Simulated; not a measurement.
# Zr3O: B on a Zr site

Aim: put B on a Zr site into a supercell of Zr3O, relax it, and see where its spin, its levels and any extra charge sit.

The COD entry's cell or inner coordinates are ideal or old and differ from later refinements, so a difference from it is no clean test against experiment.

Method: DFT PBE, scalar-relativistic, plane waves, PAW.

## Step 1: The system as given

The structure is hexagonal, space group P6_322 (No. 182). The conventional cell has a = 5.617 Å, b = 5.617 Å, c = 5.185 Å, α = 90.00°, β = 90.00°, γ = 120.00°. Zr (site symmetry 2) has 2 O at 2.28 Å as nearest neighbours. Around O (site symmetry 32) lie 6 Zr at 2.28 Å.

As a file:

```
CELL_PARAMETERS angstrom
11.23440 0.00000 0.00000
-5.61720 9.72928 0.00000
0.00000 0.00000 10.37000
ATOMIC_POSITIONS crystal
Zr 0.16665 0.00000 0.00000
Zr 0.16665 0.00000 0.50000
Zr 0.16665 0.50000 0.00000
Zr 0.16665 0.50000 0.50000
Zr 0.66665 0.00000 0.00000
Zr 0.66665 0.00000 0.50000
Zr 0.66665 0.50000 0.00000
Zr 0.66665 0.50000 0.50000
Zr 0.16665 0.16665 0.25000
Zr 0.16665 0.16665 0.75000
Zr 0.16665 0.66665 0.25000
Zr 0.16665 0.66665 0.75000
Zr 0.66665 0.16665 0.25000
Zr 0.66665 0.16665 0.75000
Zr 0.66665 0.66665 0.25000
Zr 0.66665 0.66665 0.75000
Zr 0.00000 0.16665 0.00000
Zr 0.00000 0.16665 0.50000
Zr 0.00000 0.66665 0.00000
Zr 0.00000 0.66665 0.50000
Zr 0.50000 0.16665 0.00000
Zr 0.50000 0.16665 0.50000
Zr 0.50000 0.66665 0.00000
Zr 0.50000 0.66665 0.50000
Zr 0.33335 0.00000 0.25000
Zr 0.33335 0.00000 0.75000
Zr 0.33335 0.50000 0.25000
Zr 0.33335 0.50000 0.75000
Zr 0.83335 0.00000 0.25000
Zr 0.83335 0.00000 0.75000
Zr 0.83335 0.50000 0.25000
Zr 0.83335 0.50000 0.75000
Zr 0.33335 0.33335 0.00000
Zr 0.33335 0.33335 0.50000
Zr 0.33335 0.83335 0.00000
Zr 0.33335 0.83335 0.50000
Zr 0.83335 0.33335 0.00000
Zr 0.83335 0.33335 0.50000
Zr 0.83335 0.83335 0.00000
Zr 0.83335 0.83335 0.50000
Zr 0.00000 0.33335 0.25000
Zr 0.00000 0.33335 0.75000
Zr 0.00000 0.83335 0.25000
Zr 0.00000 0.83335 0.75000
Zr 0.50000 0.33335 0.25000
Zr 0.50000 0.33335 0.75000
Zr 0.50000 0.83335 0.25000
Zr 0.50000 0.83335 0.75000
O 0.16667 0.33333 0.12500
O 0.16667 0.33333 0.62500
O 0.16667 0.83333 0.12500
O 0.16667 0.83333 0.62500
O 0.66667 0.33333 0.12500
O 0.66667 0.33333 0.62500
O 0.66667 0.83333 0.12500
O 0.66667 0.83333 0.62500
O 0.33333 0.16667 0.37500
O 0.33333 0.16667 0.87500
O 0.33333 0.66667 0.37500
O 0.33333 0.66667 0.87500
O 0.83333 0.16667 0.37500
O 0.83333 0.16667 0.87500
O 0.83333 0.66667 0.37500
O 0.83333 0.66667 0.87500
```

The runs take a perfect supercell of 64 atoms; the defect goes to fractional position (0.167, 0.000, 0.000).

## Step 2: The perfect supercell

Contents of input.yaml:

```yaml
crystal:
  lattice:
    - [11.2344, 0.0, 0.0]
    - [-5.6172, 9.729276, 0.0]
    - [0.0, 0.0, 10.37]
  atoms:
    - { symbol: Zr, position: [0.16665, 0.0, 0.0] }
    - { symbol: Zr, position: [0.16665, 0.0, 0.5] }
    - { symbol: Zr, position: [0.16665, 0.5, 0.0] }
    - { symbol: Zr, position: [0.16665, 0.5, 0.5] }
    - { symbol: Zr, position: [0.66665, 0.0, 0.0] }
    - { symbol: Zr, position: [0.66665, 0.0, 0.5] }
    - { symbol: Zr, position: [0.66665, 0.5, 0.0] }
    - { symbol: Zr, position: [0.66665, 0.5, 0.5] }
    - { symbol: Zr, position: [0.16665, 0.16665, 0.25] }
    - { symbol: Zr, position: [0.16665, 0.16665, 0.75] }
    - { symbol: Zr, position: [0.16665, 0.66665, 0.25] }
    - { symbol: Zr, position: [0.16665, 0.66665, 0.75] }
    - { symbol: Zr, position: [0.66665, 0.16665, 0.25] }
    - { symbol: Zr, position: [0.66665, 0.16665, 0.75] }
    - { symbol: Zr, position: [0.66665, 0.66665, 0.25] }
    - { symbol: Zr, position: [0.66665, 0.66665, 0.75] }
    - { symbol: Zr, position: [0.0, 0.16665, 0.0] }
    - { symbol: Zr, position: [0.0, 0.16665, 0.5] }
    - { symbol: Zr, position: [0.0, 0.66665, 0.0] }
    - { symbol: Zr, position: [0.0, 0.66665, 0.5] }
    - { symbol: Zr, position: [0.5, 0.16665, 0.0] }
    - { symbol: Zr, position: [0.5, 0.16665, 0.5] }
    - { symbol: Zr, position: [0.5, 0.66665, 0.0] }
    - { symbol: Zr, position: [0.5, 0.66665, 0.5] }
    - { symbol: Zr, position: [0.33335, 0.0, 0.25] }
    - { symbol: Zr, position: [0.33335, 0.0, 0.75] }
    - { symbol: Zr, position: [0.33335, 0.5, 0.25] }
    - { symbol: Zr, position: [0.33335, 0.5, 0.75] }
    - { symbol: Zr, position: [0.83335, 0.0, 0.25] }
    - { symbol: Zr, position: [0.83335, 0.0, 0.75] }
    - { symbol: Zr, position: [0.83335, 0.5, 0.25] }
    - { symbol: Zr, position: [0.83335, 0.5, 0.75] }
    - { symbol: Zr, position: [0.33335, 0.33335, 0.0] }
    - { symbol: Zr, position: [0.33335, 0.33335, 0.5] }
    - { symbol: Zr, position: [0.33335, 0.83335, 0.0] }
    - { symbol: Zr, position: [0.33335, 0.83335, 0.5] }
    - { symbol: Zr, position: [0.83335, 0.33335, 0.0] }
    - { symbol: Zr, position: [0.83335, 0.33335, 0.5] }
    - { symbol: Zr, position: [0.83335, 0.83335, 0.0] }
    - { symbol: Zr, position: [0.83335, 0.83335, 0.5] }
    - { symbol: Zr, position: [0.0, 0.33335, 0.25] }
    - { symbol: Zr, position: [0.0, 0.33335, 0.75] }
    - { symbol: Zr, position: [0.0, 0.83335, 0.25] }
    - { symbol: Zr, position: [0.0, 0.83335, 0.75] }
    - { symbol: Zr, position: [0.5, 0.33335, 0.25] }
    - { symbol: Zr, position: [0.5, 0.33335, 0.75] }
    - { symbol: Zr, position: [0.5, 0.83335, 0.25] }
    - { symbol: Zr, position: [0.5, 0.83335, 0.75] }
    - { symbol: O, position: [0.166667, 0.333333, 0.125] }
    - { symbol: O, position: [0.166667, 0.333333, 0.625] }
    - { symbol: O, position: [0.166667, 0.833333, 0.125] }
    - { symbol: O, position: [0.166667, 0.833333, 0.625] }
    - { symbol: O, position: [0.666667, 0.333333, 0.125] }
    - { symbol: O, position: [0.666667, 0.333333, 0.625] }
    - { symbol: O, position: [0.666667, 0.833333, 0.125] }
    - { symbol: O, position: [0.666667, 0.833333, 0.625] }
    - { symbol: O, position: [0.333333, 0.166667, 0.375] }
    - { symbol: O, position: [0.333333, 0.166667, 0.875] }
    - { symbol: O, position: [0.333333, 0.666667, 0.375] }
    - { symbol: O, position: [0.333333, 0.666667, 0.875] }
    - { symbol: O, position: [0.833333, 0.166667, 0.375] }
    - { symbol: O, position: [0.833333, 0.166667, 0.875] }
    - { symbol: O, position: [0.833333, 0.666667, 0.375] }
    - { symbol: O, position: [0.833333, 0.666667, 0.875] }
basis:
  ecutwfc: 420
  fft_grid_basis: typed
kpoints:
  mp_grid: { grid: [3, 3, 1] }
hamiltonian:
  xc: pbe
  pseudopotentials: { kind: paw }
scf:
  occupations: { method: gaussian, width: 0.05 }
output:
  forces: true
  stress: false
  eigenvalues: true
  bader: false
  write_density: true
  volumetric_format: npy
```

Run with:

```
$ dft run input.yaml --threads 8 --pin off --max-ram 16384MiB --backend cpu --events-out ev --progress --plain --runs-dir out
```

The program printed (excerpt; [...] marks lines left out):

```text
Warning: the atoms were moved onto the symmetric positions of the space group found under crystal.symmetry.tolerance 1.0e-5 (fractional; no operation is sought that the atoms, as they stand in a round, miss by more than twice it, and no atom is moved by as much as it), and the run uses [...]
Warning: RAYON_NUM_THREADS=8 ignored (pool sized by the plan → 8); use --threads N
[...]
Pseudopotentials: kind: paw
Pseudopotential: Zr, paw, valence charge 12, recommended cutoff 420 eV (normal), Zr.paw
Pseudopotential: O, paw, valence charge 6, recommended cutoff 420 eV (normal), O.paw
Functional definition: PBE
[...]
Crystal: 64 atoms, lattice volume = 1133.468 Å³
Basis set: ecut = 420 eV, 22217 PW (Γ), exchange–correlation on 160×160×144 points (8 copies of the dense FFT grid, shifted against one another)
[...]
SCF iter   1: F=—  HF=-209951.097897 eV  |F-HF|=—  |Δ(HF+E_count)|=         —  Δρ=7.33e-3  dr2=8.36e-1  ethr=1.77e-3  ⟨swp⟩=6.3  Hψ=5044  notcnv=0
[...]
SCF iter   7: F=-209950.934145 eV  HF=-209950.934145 eV  |F-HF|=2.85e-9  |Δ(HF+E_count)|=   1.90e-8  Δρ=1.21e-6  dr2=1.12e-8  ethr=1.49e-11  ⟨swp⟩=9.0  Hψ=4124  notcnv=0
[...]
SCF converged after 7 iterations
Free energy (F): -209950.934145 eV
[...]
E sigma→0 (E₀):  -209950.913159 eV
Entropy (-TS):   -0.041971 eV (-0.656 meV/atom)
Fermi energy:    14.884990 eV
[...]
--- Forces (eV/Å), atoms counted from 1 ---
  atom   1  Zr     0.59866815    -0.00000000     0.00000000
  atom   2  Zr     0.59866815    -0.00000000     0.00000000
  atom   3  Zr     0.59866815    -0.00000000     0.00000000
  atom   4  Zr     0.59866815    -0.00000000     0.00000000
  atom   5  Zr     0.59866815    -0.00000000    -0.00000000
  atom   6  Zr     0.59866815     0.00000000    -0.00000000
  atom   7  Zr     0.59866815     0.00000000     0.00000000
  atom   8  Zr     0.59866815     0.00000000    -0.00000000
[...]
--- Band table (eV) ---
[...]
```

Run time: 20 s. Hardware: 8 threads of AMD EPYC 7R43 (Zen 3), shared host; peak memory 5.4 GiB.

## Step 3: Relaxing the defect cell

Atoms within 3.2 Å of the site are nudged at random by about 0.03 Å and given small starting moments, so that symmetry and spin can break.

Contents of input.yaml:

```yaml
crystal:
  lattice:
    - [11.2344, 0.0, 0.0]
    - [-5.6172, 9.729276, 0.0]
    - [0.0, 0.0, 10.37]
  atoms:
    - { symbol: B, position: [0.16463489, -0.0033466365, 0.0017349107], spin: 0.5 }
    - { symbol: Zr, position: [0.16665, 0.0, 0.5] }
    - { symbol: Zr, position: [0.16665, 0.5, 0.0] }
    - { symbol: Zr, position: [0.16665, 0.5, 0.5] }
    - { symbol: Zr, position: [0.66665, 0.0, 0.0] }
    - { symbol: Zr, position: [0.66665, 0.0, 0.5] }
    - { symbol: Zr, position: [0.66665, 0.5, 0.0] }
    - { symbol: Zr, position: [0.66665, 0.5, 0.5] }
    - { symbol: Zr, position: [0.1659028141, 0.1655940178, 0.2507759913], spin: 0.5 }
    - { symbol: Zr, position: [0.166597136, 0.1629534082, 0.7524401623], spin: 0.5 }
    - { symbol: Zr, position: [0.16665, 0.66665, 0.25] }
    - { symbol: Zr, position: [0.16665, 0.66665, 0.75] }
    - { symbol: Zr, position: [0.66665, 0.16665, 0.25] }
    - { symbol: Zr, position: [0.66665, 0.16665, 0.75] }
    - { symbol: Zr, position: [0.66665, 0.66665, 0.25] }
    - { symbol: Zr, position: [0.66665, 0.66665, 0.75] }
    - { symbol: Zr, position: [0.0, 0.16665, 0.0], spin: 0.5 }
    - { symbol: Zr, position: [0.0, 0.16665, 0.5] }
    - { symbol: Zr, position: [0.0, 0.66665, 0.0], spin: 0.5 }
    - { symbol: Zr, position: [0.0, 0.66665, 0.5] }
    - { symbol: Zr, position: [0.5, 0.16665, 0.0], spin: 0.5 }
    - { symbol: Zr, position: [0.5, 0.16665, 0.5] }
    - { symbol: Zr, position: [0.5, 0.66665, 0.0] }
    - { symbol: Zr, position: [0.5, 0.66665, 0.5] }
    - { symbol: Zr, position: [0.3292825183, 0.0003460562, 0.2532499578], spin: 0.5 }
    - { symbol: Zr, position: [0.3274654705, 0.0041323184, 0.7494119565], spin: 0.5 }
    - { symbol: Zr, position: [0.33335, 0.5, 0.25] }
    - { symbol: Zr, position: [0.33335, 0.5, 0.75] }
    - { symbol: Zr, position: [0.83335, 0.0, 0.25] }
    - { symbol: Zr, position: [0.83335, 0.0, 0.75] }
    - { symbol: Zr, position: [0.83335, 0.5, 0.25] }
    - { symbol: Zr, position: [0.83335, 0.5, 0.75] }
    - { symbol: Zr, position: [0.33335, 0.33335, 0.0], spin: 0.5 }
    - { symbol: Zr, position: [0.33335, 0.33335, 0.5] }
    - { symbol: Zr, position: [0.33335, 0.83335, 0.0], spin: 0.5 }
    - { symbol: Zr, position: [0.33335, 0.83335, 0.5] }
    - { symbol: Zr, position: [0.83335, 0.33335, 0.0] }
    - { symbol: Zr, position: [0.83335, 0.33335, 0.5] }
    - { symbol: Zr, position: [0.83335, 0.83335, 0.0], spin: 0.5 }
    - { symbol: Zr, position: [0.83335, 0.83335, 0.5] }
    - { symbol: Zr, position: [0.0, 0.33335, 0.25] }
    - { symbol: Zr, position: [0.0, 0.33335, 0.75] }
    - { symbol: Zr, position: [-0.0008176197, 0.830434614, 0.250658907], spin: 0.5 }
    - { symbol: Zr, position: [-0.0024739202, 0.8335123063, 0.7449978324], spin: 0.5 }
    - { symbol: Zr, position: [0.5, 0.33335, 0.25] }
    - { symbol: Zr, position: [0.5, 0.33335, 0.75] }
    - { symbol: Zr, position: [0.5, 0.83335, 0.25] }
    - { symbol: Zr, position: [0.5, 0.83335, 0.75] }
    - { symbol: O, position: [0.166667, 0.333333, 0.125] }
    - { symbol: O, position: [0.166667, 0.333333, 0.625] }
    - { symbol: O, position: [0.1664105924, 0.8303015158, 0.1264940191], spin: 0.5 }
    - { symbol: O, position: [0.166667, 0.833333, 0.625] }
    - { symbol: O, position: [0.666667, 0.333333, 0.125] }
    - { symbol: O, position: [0.666667, 0.333333, 0.625] }
    - { symbol: O, position: [0.666667, 0.833333, 0.125] }
    - { symbol: O, position: [0.666667, 0.833333, 0.625] }
    - { symbol: O, position: [0.333333, 0.166667, 0.375] }
    - { symbol: O, position: [0.3345977146, 0.1653282783, 0.8789584582], spin: 0.5 }
    - { symbol: O, position: [0.333333, 0.666667, 0.375] }
    - { symbol: O, position: [0.333333, 0.666667, 0.875] }
    - { symbol: O, position: [0.833333, 0.166667, 0.375] }
    - { symbol: O, position: [0.833333, 0.166667, 0.875] }
    - { symbol: O, position: [0.833333, 0.666667, 0.375] }
    - { symbol: O, position: [0.833333, 0.666667, 0.875] }
magnetization:
  spin_polarized: true
basis:
  ecutwfc: 420
  fft_grid_basis: typed
kpoints:
  mp_grid: { grid: [3, 3, 1] }
hamiltonian:
  xc: pbe
  pseudopotentials: { kind: paw }
scf:
  occupations: { method: gaussian, width: 0.05 }
output:
  forces: true
  stress: false
  eigenvalues: false
  bader: false
  write_density: false
  volumetric_format: npy
  populations: true
relax:
  adjacent_minimum: "off"
  max_steps: 30
  f_tol: 0.05
```

Run with:

```
$ dft run input.yaml --threads 8 --pin off --max-ram 16384MiB --backend cpu --events-out ev --progress --plain --runs-dir out
```

The program printed:

```text
settings of this run that can trade accuracy for cost: output.eigenvalues: false. Do not mix this run's numbers with those of runs without the same settings; the input reference describes each key
Warning: RAYON_NUM_THREADS=8 ignored (pool sized by the plan → 8); use --threads N
Engine: dft, x86_64-unknown-linux-gnu
Pseudopotentials: kind: paw
Pseudopotential: B, paw, valence charge 3, recommended cutoff 420 eV (normal), B.paw
Pseudopotential: Zr, paw, valence charge 12, recommended cutoff 420 eV (normal), Zr.paw
Pseudopotential: O, paw, valence charge 6, recommended cutoff 420 eV (normal), O.paw
Functional definition: PBE
  parameter kappa = 0.804
  parameter beta = 0.06672455060314922
  exchange = pbe_x(kappa = kappa, mu = beta*pi^2/3)
  correlation = pbe_c(beta = beta)
Crystal: 64 atoms, lattice volume = 1133.468 Å³
Basis set: ecut = 420 eV, 22217 PW (Γ), exchange–correlation on 160×160×144 points (8 copies of the dense FFT grid, shifted against one another)
Bands: 403, of which v1, the nominal top of the filled ones, is band 332 counted from 1 (331 counted from 0)
Symmetry: 1 space group operations
Space group: P1 (ITA 1), of the structure as read, at distance tolerance 1.0e-4 Å
Magnetic group: BNS 1.1 (UNI 1), of the structure as read, at distance tolerance 1.0e-4 Å
k-points: 5 of 9 (time reversal used)
Non-local potential: B, projectors of the file, l = 0: 2, l = 1: 2, l = 2: 1
Non-local potential: Zr, projectors of the file, l = 0: 3, l = 1: 2, l = 2: 2, l = 3: 2
Non-local potential: O, projectors of the file, l = 0: 2, l = 1: 2, l = 2: 1
PAW form: soft (Blöchl's): semilocal exchange-correlation on the pseudo side does not see the compensation charge
PAW one-centre angular grid: B, 110 points (default); XC on 64 Gauss nodes
PAW one-centre angular grid: Zr, 590 points (default); XC on 64 Gauss nodes
PAW one-centre angular grid: O, 110 points (default); XC on 64 Gauss nodes
Initial density: superposition of atomic densities (chi_scale 0.1, normalization cell, long waves kept (reshape's long-wave potential 0.17 eV rms))
Starting moments: Σ|m| = 7.5 μB on 15 of 64 sites
Initial wavefunctions: pseudopotential atomic-orbital guess
Functional: x = pbe(κ = 0.804, μ = 0.2195149727645171), c = pbe(β = 0.06672455060314922)
SCF iter   1: F=—  HF=-205987.488631 eV  |F-HF|=—  |Δ(HF+E_count)|=         —  Δρ=7.86e-2 (↑7.86e-2 ↓7.43e-2)  dr2=4.41e2  dr2_m=4.62e-1  M=2.779 μB ∫|m|=3.728 μB  β_m=0.30  ethr=3.10e-3  ⟨swp⟩=6.5  Hψ=15640  notcnv=0  defer=78
Mixer restart at iter 1: flushing history
preconditioner: auto → Kerker (q_TF=auto, 2.495 Å⁻¹)  [metal: Δε(μ)=0.027 eV  Ē_g=5.446 eV  σ=0.050 eV  W_gap=0.30  n_scr=302 (ndim 8)  ℏωp=18.7 eV  f_vac=0.000  D(μ)=36.35/eV (n_scr^D=276)]
spin=Collinear: Kerker preconditioning applied to the charge; magnetization (m = ρ↑ − ρ↓) channel mixes plain (no charge-response kernel on spin).
SCF iter   2: F=—  HF=-205932.492208 eV  |F-HF|=—  |Δ(HF+E_count)|=    5.50e1  Δρ=2.61e-2 (↑2.61e-2 ↓2.18e-2)  dr2=9.43e1  dr2_m=2.75e-1  M=2.324 μB ∫|m|=3.352 μB  β_m=0.36  ethr=3.10e-3  ⟨swp⟩=4.0  Hψ=7686  notcnv=0  defer=567
SCF iter   3: F=—  HF=-205920.471688 eV  |F-HF|=—  |Δ(HF+E_count)|=    1.20e1  Δρ=1.33e-2 (↑1.33e-2 ↓1.29e-2)  dr2=2.60e1  dr2_m=1.24e-1  M=1.475 μB ∫|m|=2.610 μB  β_m=0.62  ethr=3.10e-3  ⟨swp⟩=3.0  Hψ=6160  notcnv=0  defer=586
SCF iter   4: F=—  HF=-205918.682910 eV  |F-HF|=—  |Δ(HF+E_count)|=    1.79e0  Δρ=5.68e-3 (↑5.47e-3 ↓5.68e-3)  dr2=1.70e0  dr2_m=3.97e-3  M=0.469 μB ∫|m|=1.178 μB  β_m=0.62  ethr=3.10e-3  ⟨swp⟩=2.6  Hψ=6069  notcnv=0  defer=588
SCF iter   5: F=—  HF=-205918.578653 eV  |F-HF|=—  |Δ(HF+E_count)|=   1.04e-1  Δρ=2.21e-3 (↑2.01e-3 ↓2.21e-3)  dr2=4.00e-1  dr2_m=1.86e-3  M=0.335 μB ∫|m|=0.850 μB  β_m=0.73  ethr=2.57e-4  ⟨swp⟩=2.2  Hψ=5551  notcnv=0  defer=588
SCF iter   6: F=—  HF=-205918.550682 eV  |F-HF|=—  |Δ(HF+E_count)|=   2.80e-2  Δρ=7.73e-4 (↑7.73e-4 ↓7.63e-4)  dr2=5.94e-2  dr2_m=5.57e-4  M=0.224 μB ∫|m|=0.507 μB  β_m=0.80  ethr=6.03e-5  ⟨swp⟩=2.3  Hψ=5857  notcnv=0  defer=588
[... 152 lines left out ...]
    - { symbol: Zr, position: [0.00040587920569351565, 0.3311280779511178, 0.2515030192180784] }
    - { symbol: Zr, position: [-0.00018192910843012333, 0.3287415244782484, 0.7479662838747337] }
    - { symbol: Zr, position: [0.003112113557169671, 0.8305920437116733, 0.24614916694728656] }
    - { symbol: Zr, position: [0.0008564507689824419, 0.8267700261312394, 0.7379729148912022] }
    - { symbol: Zr, position: [0.5023157485065619, 0.33327193114884185, 0.2478847333919609] }
    - { symbol: Zr, position: [0.5010608492712701, 0.33181711547425613, 0.7496309016123411] }
    - { symbol: Zr, position: [0.5042314138731101, 0.8303468874464061, 0.2482591691630507] }
    - { symbol: Zr, position: [0.49728111510413886, 0.8241254378175245, 0.7480959749169026] }
    - { symbol: O, position: [0.1665734395596915, 0.33414632033603237, 0.1259722170004528] }
    - { symbol: O, position: [0.16773092559880382, 0.3291703620166277, 0.6275478250254793] }
    - { symbol: O, position: [0.1766510312241209, 0.8265472841778739, 0.12940271662849273] }
    - { symbol: O, position: [0.170476708337122, 0.8297324679425333, 0.6218373251235066] }
    - { symbol: O, position: [0.6680843460718674, 0.335852802396397, 0.12210889062232862] }
    - { symbol: O, position: [0.6666556472206112, 0.3339607251967368, 0.6227507929927383] }
    - { symbol: O, position: [0.6693017011030294, 0.83450093602026, 0.12165383120544875] }
    - { symbol: O, position: [0.666733502070364, 0.8318308200508292, 0.6221267260882167] }
    - { symbol: O, position: [0.33539556122781417, 0.16697602498604622, 0.3732540151946195] }
    - { symbol: O, position: [0.3364585821857754, 0.16151866934007536, 0.8693521848799162] }
    - { symbol: O, position: [0.337997498356256, 0.665914628357711, 0.37525853474791304] }
    - { symbol: O, position: [0.33471831307177047, 0.6628014599040637, 0.8751314729954836] }
    - { symbol: O, position: [0.8341415179904965, 0.16603776606543674, 0.37391280702077895] }
    - { symbol: O, position: [0.8307610596002029, 0.16815723020942394, 0.8728212324177114] }
    - { symbol: O, position: [0.8370986762772112, 0.6670914425185116, 0.3739152644418715] }
    - { symbol: O, position: [0.841468387286969, 0.6749527923397733, 0.8744266185233674] }
--- Löwdin populations: 64 sites ---
  site symbol       q [e]    m [muB]
     0      B      3.7287     0.0000
     1     Zr     11.7265    -0.0000
     2     Zr     11.7310     0.0000
     3     Zr     11.7448    -0.0000
     4     Zr     11.7141     0.0000
     5     Zr     11.7210    -0.0000
     6     Zr     11.7339     0.0000
     7     Zr     11.7272    -0.0000
     8     Zr     11.6687    -0.0000
     9     Zr     11.6709    -0.0000
    10     Zr     11.7176    -0.0000
    11     Zr     11.7405     0.0000
    12     Zr     11.7360     0.0000
    13     Zr     11.7332     0.0000
    14     Zr     11.7259    -0.0000
    15     Zr     11.7484    -0.0000
    16     Zr     11.6771    -0.0000
    17     Zr     11.7251     0.0000
    18     Zr     11.6482    -0.0000
    19     Zr     11.7158    -0.0000
    20     Zr     11.7304    -0.0000
    21     Zr     11.7172    -0.0000
    22     Zr     11.7328    -0.0000
    23     Zr     11.7202    -0.0000
    24     Zr     11.6189    -0.0000
    25     Zr     11.6697    -0.0000
    26     Zr     11.7283    -0.0000
    27     Zr     11.7271     0.0000
    28     Zr     11.6537    -0.0000
    29     Zr     11.7402    -0.0000
    30     Zr     11.7375     0.0000
    31     Zr     11.7243    -0.0000
    32     Zr     11.6320    -0.0000
    33     Zr     11.7181     0.0000
    34     Zr     11.7167    -0.0000
    35     Zr     11.7228    -0.0000
    36     Zr     11.7362    -0.0000
    37     Zr     11.7232    -0.0000
    38     Zr     11.6331    -0.0000
    39     Zr     11.7227    -0.0000
    40     Zr     11.7221    -0.0000
    41     Zr     11.7357     0.0000
    42     Zr     11.6532    -0.0000
    43     Zr     11.7368     0.0000
    44     Zr     11.7361     0.0000
    45     Zr     11.7083    -0.0000
    46     Zr     11.7455     0.0000
    47     Zr     11.7367     0.0000
    48      O      6.5393     0.0000
    49      O      6.5412    -0.0000
    50      O      6.5488     0.0000
    51      O      6.5395     0.0000
    52      O      6.5355    -0.0000
    53      O      6.5444     0.0000
    54      O      6.5365     0.0000
    55      O      6.5424     0.0000
    56      O      6.5476     0.0000
    57      O      6.5605     0.0000
    58      O      6.5405     0.0000
    59      O      6.5349    -0.0000
    60      O      6.5468    -0.0000
    61      O      6.5414     0.0000
    62      O      6.5441     0.0000
    63      O      6.5535     0.0000
  spilling = 0.006167 (of n_electrons = 663.000000)
settings of this run that can trade accuracy for cost: output.eigenvalues: false. Do not mix this run's numbers with those of runs without the same settings; the input reference describes each key
```

Wall time 25 min (8 threads of AMD EPYC 7R43 (Zen 3), shared host); peak memory 11 GiB.

```tsv
step	energy from step 1 (eV)	largest force component (eV/Å)
1	0.000	1.249
2	-0.405	1.053
3	-1.490	1.105
4	-1.884	1.194
5	-2.174	1.021
6	-2.386	0.585
7	-2.512	0.330
8	-2.594	0.360
9	-2.695	0.293
10	-2.775	0.178
11	-2.812	0.157
12	-2.818	0.146
13	-2.791	0.458
14	-2.834	0.042
```

(Continued in part 2 of 3.)
